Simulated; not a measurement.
# C3N4: lattice vibrations and screening, part 4 of 4

Aim: for C3N4, relax the cell, relax to small forces and stress, get the zone-centre modes and read the electric field gradients at the nuclei.

DFT LDA, scalar-relativistic, plane waves, PAW. Earlier steps stand in the parts before.

## 7. Electric field gradients at the nuclei

File input.yaml:

```yaml
crystal:
  lattice:
    - [2.3625157711, 1.3639991164, 3.069702033]
    - [-2.3625157711, 1.3639991164, 3.069702033]
    - [0.0, -2.7279982328, 3.069702033]
  atoms:
    - { symbol: C, position: [0.4907364994, 0.4907364994, 0.0180267633] }
    - { symbol: C, position: [0.4907364994, 0.0180267633, 0.4907364994] }
    - { symbol: C, position: [0.0180267633, 0.4907364994, 0.4907364994] }
    - { symbol: "N", position: [0.6600128921, 0.1700344105, 0.1700344105] }
    - { symbol: "N", position: [0.1700344105, 0.1700344105, 0.6600128921] }
    - { symbol: "N", position: [0.6654175249, 0.6654175249, 0.6654175249] }
    - { symbol: "N", position: [0.1700344105, 0.6600128921, 0.1700344105] }
basis:
  ecutwfc: 420
kpoints:
  mp_grid: { grid: [6, 6, 6] }
hamiltonian:
  xc: lda
scf:
  occupations: { method: fixed }
output:
  forces: true
  stress: true
  eigenvalues: true
  efg: {}
  polarization: {}
checkpoint:
  read: start.run
  write: ck
  compress: false
  write_wavefunctions: false
  write_every: 100000
```

The run is started by

```bash
dft run input.yaml --threads 2 --pin off --max-ram 6144MiB --backend cpu --events-out ev --progress --plain --runs-dir out
```

Output:

```text
Warning: RAYON_NUM_THREADS=2 ignored (pool sized by the plan → 2); use --threads N
Engine: dft, aarch64-unknown-linux-gnu
Pseudopotentials: kind: paw
Pseudopotential: C, paw, valence charge 4, recommended cutoff 420 eV (normal), C.paw
Pseudopotential: N, paw, valence charge 5, recommended cutoff 420 eV (normal), N.paw
Functional definition: SPW92
  exchange = slater_x
  correlation = pw_c
Crystal: 7 atoms, lattice volume = 59.352 Å³
Basis set: ecut = 420 eV, 1163 PW (Γ)
Bands: 23, of which v1, the nominal top of the filled ones, is band 16 counted from 1 (15 counted from 0)
Symmetry: 6 space group operations
Space group: R3m (ITA 160), of the structure as read, at distance tolerance 3.9e-5 Å
k-points: 32 of 216 (time reversal used)
Non-local potential: C, projectors of the file, l = 0: 2, l = 1: 2, l = 2: 1
Non-local potential: N, projectors of the file, l = 0: 2, l = 1: 2, l = 2: 1
PAW form: soft (Blöchl's): semilocal exchange-correlation on the pseudo side does not see the compensation charge
PAW frozen core: C, regenerated for the run's functional, and the local potential with it (the file was generated under x = pbe(κ = 0.804, μ = 0.2195149727645171), c = pbe(β = 0.06672455060314922))
PAW frozen core: N, regenerated for the run's functional, and the local potential with it (the file was generated under x = pbe(κ = 0.804, μ = 0.2195149727645171), c = pbe(β = 0.06672455060314922))
PAW one-centre angular grid: C, 110 points (default); XC on 64 Gauss nodes
PAW one-centre angular grid: N, 110 points (default); XC on 64 Gauss nodes
Initial density: read from a saved state, or passed on in memory by an earlier SCF of this step, an earlier step, the calling program or the single point that the run made first
Stability of the state it starts from, as read at its close in the unpolarized treatment: not read negative (Ritz values of 1 − χ₀K, real part plus size of imaginary part, from 1.0 to 1.4, by its mixing steps under the symmetry group of the SCF that read it)
Initial wavefunctions: pseudopotential atomic-orbital guess
Functional: x = slater, c = lda
iter 1 solved again at ethr=5.17e-8 eV; its pass at ethr=3.10e-3 eV (dr2=1.65e-5 eV) is discarded
SCF iter   1: F=—  HF=-2222.685521 eV  |F-HF|=—  |Δ(HF+E_count)|=         —  Δρ=5.95e-7  dr2=8.47e-11  ethr=5.17e-8  ⟨swp⟩=3.1  Hψ=5096  notcnv=0  defer=160
eigensolver tolerance schedule: the retry pair's looser diagonalisation over-reported the residual by 195127.85 of it (diagonalisation noise at an unbounded share of the residual, at the tolerance the schedule requests for it); recorded, not acted on — ethr = c·dr2/N_el stays at c = 1.0e-1
preconditioner: auto → none  [insulator: Δε(μ)=1.026 eV  Ē_g=16.282 eV  n_scr=14 (ndim 8)  ℏωp=27.3 eV  f_vac=0.004  ε∞_Penn≈3.8]
SCF iter   2: F=-2222.685521 eV  HF=-2222.685521 eV  |F-HF|=9.46e-11  |Δ(HF+E_count)|=   1.97e-9  Δρ=5.22e-7  dr2=1.15e-10  ethr=1.00e-12  ⟨swp⟩=11.9  Hψ=3833  notcnv=0
SCF 1 converged in 2 iterations: F = -2222.685521 eV  dr2 = 1.15e-10
NSCF: frozen V_eff on 34 k-points
SCF converged after 2 iterations
Free energy (F): -2222.685521 eV
Harris-Foulkes:  -2222.685521 eV  (|F-HF|=9.46e-11)
Internal energy: -2222.685521 eV  (E = F + TS)
E sigma→0 (E₀):  -2222.685521 eV
Fermi energy:    6.832696 eV
--- Per-component energies (eV) ---
  E_band       = -100.870379
  E_kinetic    = 800.810665
  E_local      = -1509.191882  (includes V_loc(G=0)·N_el)
  E_nonlocal   = 275.204394
  E_hartree    = 456.779642
  E_xc         = -375.890273
  E_vxc        = -475.373608  (∫ρ·V_xc dr)
  E_paw        = -750.295167  (= ΣΔE_a)
  E_vpaw       = -105.879504  (= ΣTr[D̂ρ^β])
  E_aug_tail   = 0.000420  (compensation charges beyond the density's cutoff)
  E_ewald      = -1120.611995
  E_core_change = 0.508674  (= ΣΔE_core)
  E_smearing   = -0.000000  (= −TS)
  E_closure    = 0.000000  (closes the sum)
  Σ components = -2222.685521   (vs F -2222.685521, Δ=0.00e0)
--- Forces (eV/Å), atoms counted from 1 ---
  atom   1  C     -0.00000000    -0.00005409     0.00010673
  atom   2  C     -0.00004684     0.00002705     0.00010673
  atom   3  C      0.00004684     0.00002705     0.00010673
  atom   4  N      0.00085566     0.00049402    -0.00001645
  atom   5  N     -0.00000000    -0.00098803    -0.00001645
  atom   6  N      0.00000000     0.00000000    -0.00027057
  atom   7  N     -0.00085566     0.00049402    -0.00001645
  max |Σ_I F_I| component: 2.66e-7 eV/Å
--- Stress (GPa, compression-positive) ---
       -0.004657       0.000000       0.000000
        0.000000      -0.004657       0.000000
        0.000000       0.000000       0.000608
  P = ⅓ Tr σ = -0.0029 GPa (-0.029 kbar)
--- PAW observables at the nuclei: V_zz in 10²¹ V/m², potentials from the cell's mean, atoms counted from 1 ---
  atom   1  C  V_zz =    -1.939378   η = 0.7934   by run symmetry: allowed
            electrostatic potential = -410.448924 V   contact ρ = none
  atom   2  C  V_zz =    -1.939378   η = 0.7934   by run symmetry: allowed
            electrostatic potential = -410.448924 V   contact ρ = none
  atom   3  C  V_zz =    -1.939378   η = 0.7934   by run symmetry: allowed
            electrostatic potential = -410.448924 V   contact ρ = none
  atom   4  N  V_zz =   -10.859851   η = 0.0160   by run symmetry: allowed
            electrostatic potential = -512.633614 V   contact ρ = none
  atom   5  N  V_zz =   -10.859851   η = 0.0160   by run symmetry: allowed
            electrostatic potential = -512.633614 V   contact ρ = none
  atom   6  N  V_zz =    -7.410639   η = 0.0000   by run symmetry: allowed
            electrostatic potential = -509.879400 V   contact ρ = none
  atom   7  N  V_zz =   -10.859851   η = 0.0160   by run symmetry: allowed
            electrostatic potential = -512.633614 V   contact ρ = none
--- Band table (eV; the first three rows and the last of 32) ---
  k-point 0: bands = ["-16.0863", "-11.5895", "-11.1089", "-11.1089", "-7.8362", "-7.8362", "-2.4361", "-0.8153", "-0.2502", "-0.2141", "-0.2141", "2.4831", "2.4831", "3.5959", "6.8327", "6.8327", "7.8585", "7.8585", "11.3108", "13.1089", "13.5695", "13.6239", "13.6239"]
  k-point 1: bands = ["-15.9374", "-12.3481", "-11.2012", "-10.8158", "-7.5311", "-7.2331", "-2.6575", "-0.9082", "-0.7549", "-0.3725", "0.2418", "1.8280", "2.3129", "3.9247", "6.2827", "6.7295", "8.2357", "8.3650", "11.6600", "13.3086", "13.6493", "14.2121", "14.2537"]
  k-point 2: bands = ["-15.5285", "-13.3773", "-11.3606", "-10.7177", "-6.8290", "-5.8243", "-3.2920", "-2.3386", "-0.5822", "-0.5770", "0.8601", "1.3655", "2.0172", "4.0964", "4.9120", "6.4969", "9.0092", "9.5856", "12.5690", "13.4844", "13.8893", "15.5884", "15.8512"]
  k-point 31: bands = ["-15.7539", "-11.7012", "-11.2320", "-11.2320", "-7.9470", "-7.9470", "-3.0365", "-2.3662", "-0.2789", "-0.1809", "-0.1809", "3.3576", "3.3576", "4.2836", "6.7819", "6.7819", "8.5393", "8.5393", "13.4586", "13.9039", "13.9039", "14.1385", "17.1788"]
--- Formal polarisation (Berry phase): one branch of a lattice of values; only differences between neighbouring runs are physical ---
  axis  mesh            electronic          ionic      p = total  spread (rad)  least overlap  resolved gap  δp at fixed H ≤   (phases in cycles; p mod 1; gap in eV; gap and δp judge the states as solved, not the mesh's step, its correction or the SCF's stop)
  b1    6×6×6           0.67368763    12.32549524    12.99918287      0.343169         0.9189        1.0258           6.5e-6
  b2    6×6×6           0.67368763    12.32549524    12.99918287      0.343169         0.9189        1.0258           6.5e-6
  b3    6×6×6           0.67368763    12.32549524    12.99918287      0.343169         0.9189        1.0258           6.5e-6
  quantum along a1:   0.06919225 e/Å² =   110.858211 µC/cm²
  quantum along a2:   0.06919225 e/Å² =   110.858211 µC/cm²
  quantum along a3:   0.06919225 e/Å² =   110.858211 µC/cm²
  P = (  0.00000000,   0.00000000,   2.01695985) e/Å² = (    0.000000,     0.000000,  3231.525937) µC/cm²  (mod the quanta)
```

It took 5.3 s on 2 threads of Arm Neoverse V1, shared host; peak memory 0.34 GiB.

One row a distinct site:

```
atom  V_zz (10²¹ V/m²)     η
  C1             -1.94  0.79
  N4            -10.86  0.02
  N6             -7.41  0.00
```

The formal polarisation in the log is one branch of a lattice of values; only its changes along a path mean something physical.

## 8. What came out

This closing draws on all 4 parts. Changes of volume or cell count from the first structure of part 1.

```
                                                               quantity                                                                       value
                                            relaxed cell (conventional)  a = 4.725 Å, b = 4.725 Å, c = 9.209 Å, α = 90.00°, β = 90.00°, γ = 120.00°
                                                   space group (0.01 Å)                                                               R3m (No. 160)
                                                                 volume                                                                8.48 Å³/atom
formation energy (elements from runs with the same settings, not shown)                                                               +0.08 eV/atom
                              optical modes at Γ (without the LO field)                                                           233i to 1550 cm⁻¹
                                                   ε∞, principal values                                                            2.77, 6.29, 6.29
                                                      mean Born charges                                                 C +2.22, N -2.15 to -1.51 e
                                                  largest V_zz, in size                                                       10.86 ×10²¹ V/m² at N
```

The relaxed volume is 16.1 % smaller than at the start. The structure is unstable at the zone centre: 2 of 18 optical modes are imaginary (lowest 233i cm⁻¹). ε∞ is 2.77, 6.29, 6.29; with unstable modes no static constant is defined. N4 feels the strongest gradient, -10.86 ×10²¹ V/m². η reaches 0.79, at a site without such an axis as would force it to zero.
